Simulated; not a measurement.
# Sr2SeS (R-3m): how far a G0W0 gap depends on its settings

How well converged is a G0W0 gap of Sr2SeS in the database structure?

The runs shown are made with an electronic-structure code. G0W0, plane waves. No spin polarisation and no zero-point or thermal motion.

**1. Starting point**

The cell was relaxed beforehand with r2SCAN.

Space group R-3m (No. 166), trigonal; conventional cell a = 4.353 Å, c = 21.346 Å, 29.19 Å³ an atom. Near Sr stand 3 S at 3.05 Å and 3 Se at 3.11 Å; near Se stand 6 Sr at 3.11 Å; near S stand 6 Sr at 3.05 Å.

Coordinates:

Space group R-3m:H (No. 166). a = 4.353 Å, b = 4.353 Å, c = 21.346 Å, α = 90.00°, β = 90.00°, γ = 120.00°
```csv
atom,site,symmetry,x,y,z
Sr,6c,3m,0.0000,0.0000,0.2473
Se,3a,-3m,0.0000,0.0000,0.0000
S,3b,-3m,0.3333,0.6667,0.1667
```

**2. 189 empty bands, 80 eV**

File input.yaml:

```yaml
crystal:
  lattice:
    - [2.1765760012, 1.2566467402, 7.1152289502]
    - [-2.1765760012, 1.2566467402, 7.1152289502]
    - [0.0, -2.5132934803, 7.1152289502]
  atoms:
    - { symbol: Sr, position: [0.2472721958, 0.2472721958, 0.2472721958] }
    - { symbol: Sr, position: [0.7527278042, 0.7527278042, 0.7527278042] }
    - { symbol: Se, position: [0.0, 0.0, 0.0] }
    - { symbol: S, position: [0.5, 0.5, 0.5] }
kpoints:
  mp_grid: { grid: [4, 4, 4] }
hamiltonian:
  xc: r2scan
scf:
  occupations: { method: fixed }
gw:
  n_empty_bands: 189
  ecut_chi: 80
  qp_bands: [v2, c2]
  qp_kpoints: band_edges
  screening: { model: contour_deformation }
```

Run with:

```console
$ dft run input.yaml --threads 2 --pin off --max-ram 3686MiB --backend cpu --events-out ev --progress --plain --runs-dir out
```

Log, shortened:

```text
Warning: RAYON_NUM_THREADS=2 ignored (pool sized by the plan → 2); use --threads N
[...]
Pseudopotentials: kind: paw
Pseudopotential: Sr, paw, valence charge 10, recommended cutoff 500 eV (meta_gga), Sr.paw
Pseudopotential: Se, paw, valence charge 16, recommended cutoff 500 eV (meta_gga), Se.paw
Pseudopotential: S, paw, valence charge 6, recommended cutoff 500 eV (meta_gga), S.paw
Functional definition: r2SCAN
[...]
Crystal: 4 atoms, lattice volume = 116.769 Å³
Basis set: ecut = 500 eV, 2935 PW (Γ), exchange–correlation on 240×240×240 points (64 copies of the dense FFT grid, shifted against one another)
Bands: 26, of which v1, the nominal top of the filled ones, is band 21 counted from 1 (20 counted from 0)
Symmetry: 12 space group operations
Space group: R-3m (ITA 166), of the structure as read, at distance tolerance 4.9e-5 Å
k-points: 13 of 64
[...]
SCF iter   1: F=—  HF=-13503.750090 eV  |F-HF|=—  |Δ(HF+E_count)|=         —  Δρ=3.70e-3  dr2=2.23e-2  dr2_τ=2.01e-2  ethr=1.77e-3  ⟨swp⟩=6.2  Hψ=1520  notcnv=0  defer=30
[...]
SCF iter   6: F=-13503.835694 eV  HF=-13503.835694 eV  |F-HF|=3.06e-8  |Δ(HF+E_count)|=   6.44e-7  Δρ=6.59e-6  dr2=4.83e-8  dr2_τ=9.03e-9  ethr=2.38e-10  ⟨swp⟩=14.0  Hψ=1888  notcnv=0
[...]
NSCF: frozen V_eff on 13 k-points
G₀W₀ screening: q 1/13
G₀W₀ screening: q 2/13 (q-point 5)
G₀W₀ screening: q 3/13 (q-point 2)
G₀W₀ screening: q 4/13
G₀W₀ screening: q 5/13 (q-point 6)
G₀W₀ screening: q 6/13 (q-point 9)
[...]
     8    21      5.5875   -17.1534     1.9952   -14.5003  0.7854     4.9237     4.9296  root
     8    22      9.4107    -4.9999    -3.6017    -9.1092  0.8219     9.9212     9.9183  root
     8    23     11.0995    -6.3104    -3.7959   -10.5575  0.8122    11.5534    11.5508  root
     9    20      5.0704   -16.8779     2.1053   -14.0549  0.7811     4.3450     4.3527  root
     9    21      5.3566   -17.0974     2.0644   -14.3456  0.7833     4.6623     4.6692  root
     9    22      9.0744    -5.1702    -3.4799    -9.1234  0.8221     9.5501     9.5477  root
     9    23     11.1322    -5.2790    -3.7535    -9.4707  0.8119    11.5730    11.5704  root
    10    20      5.2073   -16.8201     2.0762   -14.0525  0.7809     4.5089     4.5159  root
    10    21      5.4555   -16.9868     1.9958   -14.3217  0.7848     4.7798     4.7862  root
    10    22      9.4346    -5.1746    -3.5701    -9.2452  0.8208     9.9379     9.9351  root
    10    23     10.7526    -5.5901    -3.7479    -9.8513  0.8137    11.2694    11.2659  root
    11    20      5.0133   -17.1446     2.2469   -14.1996  0.7749     4.3077     4.3152  root
    11    21      5.1264   -16.9199     2.0656   -14.1653  0.7816     4.4304     4.4375  root
    11    22      9.9784    -5.3731    -3.6519    -9.5431  0.8171    10.4997    10.4965  root
    11    23     10.1693    -5.4883    -3.6674    -9.6798  0.8169    10.6967    10.6933  root
    12    20      5.5435   -16.8395     1.9185   -14.2766  0.7861     4.8933     4.8991  root
    12    21      5.5435   -16.8395     1.9185   -14.2766  0.7861     4.8933     4.8991  root
    12    22     10.5387    -5.1345    -3.7669    -9.3405  0.8163    10.9802    10.9778  root
    12    23     10.5424    -5.3311    -3.7057    -9.4908  0.8176    10.9989    10.9964  root
```

Run time: 3.3 min. Hardware: 2 threads of Arm Neoverse V1, shared host; peak memory 1.2 GiB.

With 189 empty bands and 80 eV for the screening, the 4×4×4 mesh shows 2.72 eV for r2SCAN and 3.76 eV for the quasiparticles (+1.04 eV). The renormalisation factors Z of the two edge bands lie between 0.78 and 0.83.

**3. 439 empty bands, 140 eV**

input.yaml, as its differences from that of step 2:

```diff
@@ -17,4 +17,4 @@
 gw:
-  n_empty_bands: 189
-  ecut_chi: 80
+  n_empty_bands: 439
+  ecut_chi: 140
   qp_bands: [v2, c2]
```

Run with:

```console
$ dft run input.yaml --threads 2 --pin off --max-ram 3686MiB --backend cpu --events-out ev --progress --plain --runs-dir out
```

Log:

```text
Warning: RAYON_NUM_THREADS=2 ignored (pool sized by the plan → 2); use --threads N
Engine: dft, aarch64-unknown-linux-gnu
[... 5 set-up lines as earlier in the session ...]
  parameter k0 = 0.174
  parameter k1 = 0.065
  parameter a1 = 4.9479
  exchange = r2scan_x(k0 = k0, k1 = k1, a1 = a1)
  correlation = r2scan_c
Crystal: 4 atoms, lattice volume = 116.769 Å³
Basis set: ecut = 500 eV, 2935 PW (Γ), exchange–correlation on 240×240×240 points (64 copies of the dense FFT grid, shifted against one another)
Bands: 26, of which v1, the nominal top of the filled ones, is band 21 counted from 1 (20 counted from 0)
[... 2 set-up lines as earlier in the session ...]
k-points: 13 of 64
Non-local potential: Sr, projectors of the file, l = 0: 3, l = 1: 2, l = 2: 2
Non-local potential: Se, projectors of the file, l = 0: 2, l = 1: 2, l = 2: 3, l = 3: 1
Non-local potential: S, projectors of the file, l = 0: 2, l = 1: 2, l = 2: 2
PAW form: soft (Blöchl's): semilocal exchange-correlation on the pseudo side does not see the compensation charge
PAW frozen core: Sr, regenerated for the run's functional (the file was generated under x = pbe(κ = 0.804, μ = 0.2195149727645171), c = pbe(β = 0.06672455060314922))
PAW frozen core: Se, regenerated for the run's functional (the file was generated under x = pbe(κ = 0.804, μ = 0.2195149727645171), c = pbe(β = 0.06672455060314922))
PAW frozen core: S, regenerated for the run's functional (the file was generated under x = pbe(κ = 0.804, μ = 0.2195149727645171), c = pbe(β = 0.06672455060314922))
PAW one-centre angular grid: Sr, 302 points (default); XC on 160 Gauss nodes
PAW one-centre angular grid: Se, 590 points (default); XC on 160 Gauss nodes
PAW one-centre angular grid: S, 302 points (default); XC on 160 Gauss nodes
Initial density: superposition of atomic densities (neutral atoms: chi_scale 0, normalization atom), corrected by the library's trained network
Initial wavefunctions: pseudopotential atomic-orbital guess
Functional: x = r2scan, c = r2scan; τ floored in thin density (d = 2e-4 eV/Å³)
SCF iter   1: F=—  HF=-13503.750090 eV  |F-HF|=—  |Δ(HF+E_count)|=         —  Δρ=3.70e-3  dr2=2.23e-2  dr2_τ=2.01e-2  ethr=1.77e-3  ⟨swp⟩=6.2  Hψ=1520  notcnv=0  defer=30
preconditioner: auto → Resta (q_TF=auto, 2.301 Å⁻¹)  ε∞=2.5  [insulator: Δε(μ)=2.812 eV  Ē_g=14.624 eV  n_scr=28 (ndim 8)  ℏωp=18.2 eV  f_vac=0.000  ε∞_Penn≈2.5]
SCF iter   2: F=—  HF=-13503.835664 eV  |F-HF|=—  |Δ(HF+E_count)|=   8.56e-2  Δρ=2.09e-3  dr2=4.52e-3  dr2_τ=3.41e-4  ethr=5.30e-5  ⟨swp⟩=3.0  Hψ=770  notcnv=0  defer=38
SCF iter   3: F=—  HF=-13503.835586 eV  |F-HF|=—  |Δ(HF+E_count)|=   7.77e-5  Δρ=7.40e-4  dr2=4.50e-4  dr2_τ=7.24e-5  ethr=1.08e-5  ⟨swp⟩=4.0  Hψ=648  notcnv=0  defer=38
SCF iter   4: F=—  HF=-13503.835686 eV  |F-HF|=—  |Δ(HF+E_count)|=   9.95e-5  Δρ=1.80e-4  dr2=2.90e-5  dr2_τ=1.42e-6  ethr=1.07e-6  ⟨swp⟩=3.0  Hψ=625  notcnv=0  defer=38
SCF iter   5: F=—  HF=-13503.835694 eV  |F-HF|=—  |Δ(HF+E_count)|=   8.06e-6  Δρ=2.76e-5  dr2=9.00e-7  dr2_τ=1.88e-7  ethr=6.91e-8  ⟨swp⟩=2.8  Hψ=520  notcnv=0  defer=37
SCF iter   6: F=-13503.835694 eV  HF=-13503.835694 eV  |F-HF|=3.06e-8  |Δ(HF+E_count)|=   6.44e-7  Δρ=6.59e-6  dr2=4.83e-8  dr2_τ=9.03e-9  ethr=2.38e-10  ⟨swp⟩=14.0  Hψ=1888  notcnv=0
SCF 1 converged in 6 iterations: F = -13503.835694 eV  dr2 = 4.83e-8
NSCF: frozen V_eff on 13 k-points
G₀W₀ screening: q 1/13
G₀W₀ screening: q 2/13 (q-point 5)
G₀W₀ screening: q 3/13 (q-point 2)
G₀W₀ screening: q 4/13
G₀W₀ screening: q 5/13 (q-point 6)
G₀W₀ screening: q 6/13 (q-point 9)
G₀W₀ screening: q 7/13 (q-point 10)
G₀W₀ screening: q 8/13 (q-point 11)
G₀W₀ screening: q 9/13 (q-point 12)
G₀W₀ screening: q 10/13 (q-point 3)
G₀W₀ screening: q 11/13 (q-point 7)
G₀W₀ screening: q 12/13 (q-point 8)
G₀W₀ screening: q 13/13
G₀W₀ self-energy: k 1/11
G₀W₀ self-energy: k 2/11
G₀W₀ self-energy: k 3/11
G₀W₀ self-energy: k 4/11
G₀W₀ self-energy: k 5/11
G₀W₀ self-energy: k 6/11
G₀W₀ self-energy: k 7/11
G₀W₀ self-energy: k 8/11
G₀W₀ self-energy: k 9/11
G₀W₀ self-energy: k 10/11
G₀W₀ self-energy: k 11/11
NSCF: frozen V_eff on 1 k-points
NSCF: frozen V_eff on 1 k-points
NSCF: frozen V_eff on 1 k-points
SCF converged after 6 iterations
Free energy (F): -13503.835694 eV
Harris-Foulkes:  -13503.835694 eV  (|F-HF|=3.06e-8)
Internal energy: -13503.835694 eV  (E = F + TS)
E sigma→0 (E₀):  -13503.835694 eV
Fermi energy:    5.939374 eV
--- Per-component energies (eV) ---
  E_band       = -605.733701
  E_kinetic    = 719.237044
  E_local      = -4282.846075  (includes V_loc(G=0)·N_el)
  E_nonlocal   = -165.702938
  E_hartree    = 1767.431094
  E_xc         = -520.255876
  E_vxc        = -559.319485  (∫ρ·V_xc dr)
  E_paw        = -7965.262977  (= ΣΔE_a)
  E_vpaw       = 119.651070  (= ΣTr[D̂ρ^β])
  E_aug_tail   = -0.000208  (compensation charges beyond the density's cutoff)
  E_vtau       = 28.378117  (kinetic-family band-sum trace: ∫τ·v_τ [+ j·A + Jᵃ·Aᵃ] dr)
  E_ewald      = -3054.269148
  E_core_change = -2.166610  (= ΣΔE_core)
  E_smearing   = -0.000000  (= −TS)
  E_closure    = 0.000000  (closes the sum)
  Σ components = -13503.835694   (vs F -13503.835694, Δ=0.00e0)
--- Band table (eV; the first three rows and the last of 13) ---
  k-point 0: bands = ["-40.1567", "-40.1567", "-40.1542", "-40.1480", "-40.1480", "-28.9417", "-28.9275", "-10.6137", "-10.3016", "-10.3016", "-10.2863", "-10.2849", "-10.2849", "-5.5552", "-4.8244", "3.3273", "4.7599", "4.7599", "5.8605", "5.9394", "5.9394", "9.8287", "10.5840", "10.5840", "10.5927", "11.4172"]
  k-point 1: bands = ["-40.1567", "-40.1567", "-40.1541", "-40.1480", "-40.1480", "-28.9351", "-28.9251", "-10.5255", "-10.4176", "-10.3889", "-10.3200", "-10.3051", "-10.3012", "-5.2568", "-4.9509", "3.8603", "4.3848", "4.7513", "4.8170", "5.3877", "5.5684", "10.0577", "11.0232", "11.2045", "11.8206", "11.8261"]
  k-point 2: bands = ["-40.1567", "-40.1567", "-40.1541", "-40.1480", "-40.1479", "-28.9261", "-28.9250", "-10.5249", "-10.5046", "-10.3755", "-10.3585", "-10.3377", "-10.3257", "-5.0586", "-4.9796", "3.9051", "4.0618", "4.6605", "4.8369", "4.8599", "5.2812", "9.9700", "10.1751", "12.5354", "12.9651", "13.4277"]
  k-point 12: bands = ["-40.1567", "-40.1567", "-40.1542", "-40.1480", "-40.1480", "-28.9365", "-28.9328", "-10.4740", "-10.4419", "-10.2967", "-10.2967", "-10.2900", "-10.2900", "-5.2440", "-5.1418", "4.2776", "4.4320", "5.0133", "5.0133", "5.5435", "5.5435", "10.5387", "10.5424", "11.3764", "11.3764", "11.6420"]
--- G₀W₀: contour deformation, 6 samples at zero and on the imaginary axis and 1 off it, 64 q-points, 439 empty bands' worth ---
  eigenvalues of the whole cell's RPA ε∞ on this k-mesh (on a slab, of 1 + 4πα/V) = 3.9979, 4.1558, 4.1558; static W/v taken at q = 0 is 0.241094
  bands read: the sum over 460 bands ends inside a degenerate multiplet in 1 slot, whose members it reads at an even weight; the widest, k=7: bands 460 to 461 (counted from 1) at 1/2 each
  gw.qp_kpoints: band_edges: 11 of 13 stored k-points solved, in 1 pass; an edge of the gap read off the rows below is read off those points alone
    valence top: of the k-points left out ik 4 came nearest to being solved in a further pass, in band 21 (counted from 1, as in the quasiparticle table): it holds the edge there only if its correction is more favourable than any solved in that band by at least 0.900 eV; those differ by 0.063 eV
    conduction bottom: of the k-points left out ik 4 came nearest to being solved in a further pass, in band 22 (counted from 1, as in the quasiparticle table): it holds the edge there only if its correction is more favourable than any solved in that band by at least 1.317 eV; those differ by 0.386 eV
    ik  band        ε_KS         Σx   Σc(E_QP)       V_xc       Z   E_QP_lin       E_QP  E_QP is
     0    20      5.9394   -17.4795     1.6851   -14.9347  0.7851     5.0699     5.0797  root
     0    21      5.9394   -17.4795     1.6851   -14.9347  0.7851     5.0699     5.0797  root
     0    22      9.8287    -6.0800    -3.6664    -9.7977  0.8222     9.8800     9.8799  root
     0    23     10.5840    -5.5562    -4.0239   -10.1367  0.8147    11.1445    11.1405  root
     1    20      5.3877   -17.0280     1.7958   -14.3455  0.7802     4.4898     4.5010  root
     1    21      5.5684   -17.0573     1.7351   -14.4351  0.7835     4.6701     4.6814  root
     1    22     10.0577    -5.2540    -3.8512    -9.5421  0.8169    10.4970    10.4947  root
     1    23     11.0232    -6.0216    -3.9074   -10.2228  0.8103    11.3181    11.3169  root
     2    20      4.8599   -17.3346     2.1418   -14.2684  0.7692     3.9219     3.9356  root
     2    21      5.2812   -16.8781     1.8031   -14.1600  0.7819     4.3535     4.3663  root
     2    22      9.9700    -5.3164    -3.8333    -9.5663  0.8155    10.3887    10.3866  root
     2    23     10.1751    -5.5038    -3.7682    -9.6565  0.8150    10.5614    10.5596  root
     3    20      5.2728   -16.9673     1.8235   -14.2605  0.7787     4.3780     4.3895  root
     3    21      5.4310   -16.8536     1.7325   -14.2303  0.7832     4.5284     4.5402  root
     3    22     10.0489    -5.3794    -3.8026    -9.5805  0.8155    10.4492    10.4473  root
     3    23     10.5588    -5.2660    -3.8363    -9.4308  0.8165    10.8885    10.8872  root
     6    20      5.3441   -17.3554     1.8806   -14.5546  0.7801     4.4115     4.4239  root
     6    21      5.4184   -17.2434     1.8465   -14.4739  0.7819     4.4829     4.4955  root
     6    22      8.6566    -4.8946    -3.5139    -8.7556  0.8244     9.0048     9.0036  root
     6    23     11.3915    -4.7710    -3.6649    -8.5750  0.8149    11.5310    11.5307  root
     7    20      5.7652   -17.2104     1.6892   -14.6548  0.7846     4.8886     4.8989  root
     7    21      5.7652   -17.2104     1.6892   -14.6548  0.7846     4.8886     4.8989  root
     7    22     10.3118    -5.9062    -3.7942    -9.9078  0.8178    10.5197    10.5192  root
     7    23     10.7419    -5.9981    -3.8649   -10.2396  0.8121    11.1204    11.1186  root
     8    20      5.5048   -17.2474     1.8015   -14.5519  0.7813     4.5995     4.6108  root
     8    21      5.5875   -17.1534     1.7563   -14.5003  0.7836     4.6792     4.6907  root
     8    22      9.4107    -4.9999    -3.7064    -9.1092  0.8212     9.8154     9.8136  root
     8    23     11.0995    -6.3104    -3.9439   -10.5575  0.8110    11.4040    11.4028  root
     9    20      5.0704   -16.8779     1.8853   -14.0549  0.7793     4.1192     4.1327  root
     9    21      5.3566   -17.0974     1.8323   -14.3456  0.7817     4.4244     4.4371  root
     9    22      9.0744    -5.1702    -3.5865    -9.1234  0.8214     9.4425     9.4411  root
     9    23     11.1322    -5.2790    -3.8749    -9.4707  0.8110    11.4504    11.4490  root
    10    20      5.2073   -16.8201     1.8551   -14.0525  0.7791     4.2823     4.2949  root
    10    21      5.4555   -16.9868     1.7622   -14.3217  0.7833     4.5405     4.5525  root
    10    22      9.4346    -5.1746    -3.6800    -9.2452  0.8201     9.8269     9.8252  root
    10    23     10.7526    -5.5901    -3.8780    -9.8513  0.8127    11.1377    11.1358  root
    11    20      5.0133   -17.1446     2.0273   -14.1996  0.7728     4.0822     4.0956  root
    11    21      5.1264   -16.9199     1.8404   -14.1653  0.7800     4.1995     4.2123  root
    11    22      9.9784    -5.3731    -3.7720    -9.5431  0.8162    10.3782    10.3763  root
    11    23     10.1693    -5.4883    -3.7912    -9.6798  0.8160    10.5715    10.5696  root
    12    20      5.5435   -16.8395     1.6836   -14.2766  0.7846     4.6530     4.6642  root
    12    21      5.5435   -16.8395     1.6836   -14.2766  0.7846     4.6530     4.6642  root
    12    22     10.5387    -5.1345    -3.8829    -9.3405  0.8154    10.8631    10.8618  root
    12    23     10.5424    -5.3311    -3.8228    -9.4908  0.8169    10.8807    10.8793  root
```

It took 13 min on 2 threads of Arm Neoverse V1, shared host; peak memory 1.8 GiB.

On its 4×4×4 mesh the gap goes from 2.72 eV (r2SCAN) to 3.92 eV, a shift of +1.20 eV, with 439 empty bands and a screening cutoff of 140 eV. The renormalisation factors Z of the two edge bands lie between 0.78 and 0.82.

**4. 806 empty bands, 210 eV**

input.yaml, as its differences from that of step 3:

```diff
@@ -17,4 +17,4 @@
 gw:
-  n_empty_bands: 439
-  ecut_chi: 140
+  n_empty_bands: 806
+  ecut_chi: 210
   qp_bands: [v2, c2]
```

Run with:

```console
$ dft run input.yaml --threads 2 --pin off --max-ram 3686MiB --backend cpu --events-out ev --progress --plain --runs-dir out
```

Log:

```text
Warning: RAYON_NUM_THREADS=2 ignored (pool sized by the plan → 2); use --threads N
[... 11 set-up lines as earlier in the session ...]
Crystal: 4 atoms, lattice volume = 116.769 Å³
Basis set: ecut = 500 eV, 2935 PW (Γ), exchange–correlation on 240×240×240 points (64 copies of the dense FFT grid, shifted against one another)
Bands: 26, of which v1, the nominal top of the filled ones, is band 21 counted from 1 (20 counted from 0)
[... 2 set-up lines as earlier in the session ...]
k-points: 13 of 64
[... 13 set-up lines as earlier in the session ...]
SCF iter   1: F=—  HF=-13503.750090 eV  |F-HF|=—  |Δ(HF+E_count)|=         —  Δρ=3.70e-3  dr2=2.23e-2  dr2_τ=2.01e-2  ethr=1.77e-3  ⟨swp⟩=6.2  Hψ=1520  notcnv=0  defer=30
preconditioner: auto → Resta (q_TF=auto, 2.301 Å⁻¹)  ε∞=2.5  [insulator: Δε(μ)=2.812 eV  Ē_g=14.624 eV  n_scr=28 (ndim 8)  ℏωp=18.2 eV  f_vac=0.000  ε∞_Penn≈2.5]
SCF iter   2: F=—  HF=-13503.835664 eV  |F-HF|=—  |Δ(HF+E_count)|=   8.56e-2  Δρ=2.09e-3  dr2=4.52e-3  dr2_τ=3.41e-4  ethr=5.30e-5  ⟨swp⟩=3.0  Hψ=770  notcnv=0  defer=38
SCF iter   3: F=—  HF=-13503.835586 eV  |F-HF|=—  |Δ(HF+E_count)|=   7.77e-5  Δρ=7.40e-4  dr2=4.50e-4  dr2_τ=7.24e-5  ethr=1.08e-5  ⟨swp⟩=4.0  Hψ=648  notcnv=0  defer=38
SCF iter   4: F=—  HF=-13503.835686 eV  |F-HF|=—  |Δ(HF+E_count)|=   9.95e-5  Δρ=1.80e-4  dr2=2.90e-5  dr2_τ=1.42e-6  ethr=1.07e-6  ⟨swp⟩=3.0  Hψ=625  notcnv=0  defer=38
SCF iter   5: F=—  HF=-13503.835694 eV  |F-HF|=—  |Δ(HF+E_count)|=   8.06e-6  Δρ=2.76e-5  dr2=9.00e-7  dr2_τ=1.88e-7  ethr=6.91e-8  ⟨swp⟩=2.8  Hψ=520  notcnv=0  defer=37
SCF iter   6: F=-13503.835694 eV  HF=-13503.835694 eV  |F-HF|=3.06e-8  |Δ(HF+E_count)|=   6.44e-7  Δρ=6.59e-6  dr2=4.83e-8  dr2_τ=9.03e-9  ethr=2.38e-10  ⟨swp⟩=14.0  Hψ=1888  notcnv=0
SCF 1 converged in 6 iterations: F = -13503.835694 eV  dr2 = 4.83e-8
NSCF: frozen V_eff on 13 k-points
G₀W₀ screening: q 1/13
G₀W₀ screening: q 2/13 (q-point 5)
G₀W₀ screening: q 3/13 (q-point 2)
G₀W₀ screening: q 4/13
G₀W₀ screening: q 5/13 (q-point 6)
G₀W₀ screening: q 6/13 (q-point 9)
G₀W₀ screening: q 7/13 (q-point 10)
```

Run time: 31 min. Hardware: 2 threads of Arm Neoverse V1, shared host.

The run was cut off at its time limit, and its values are not used.

[end of part 1 of 2]
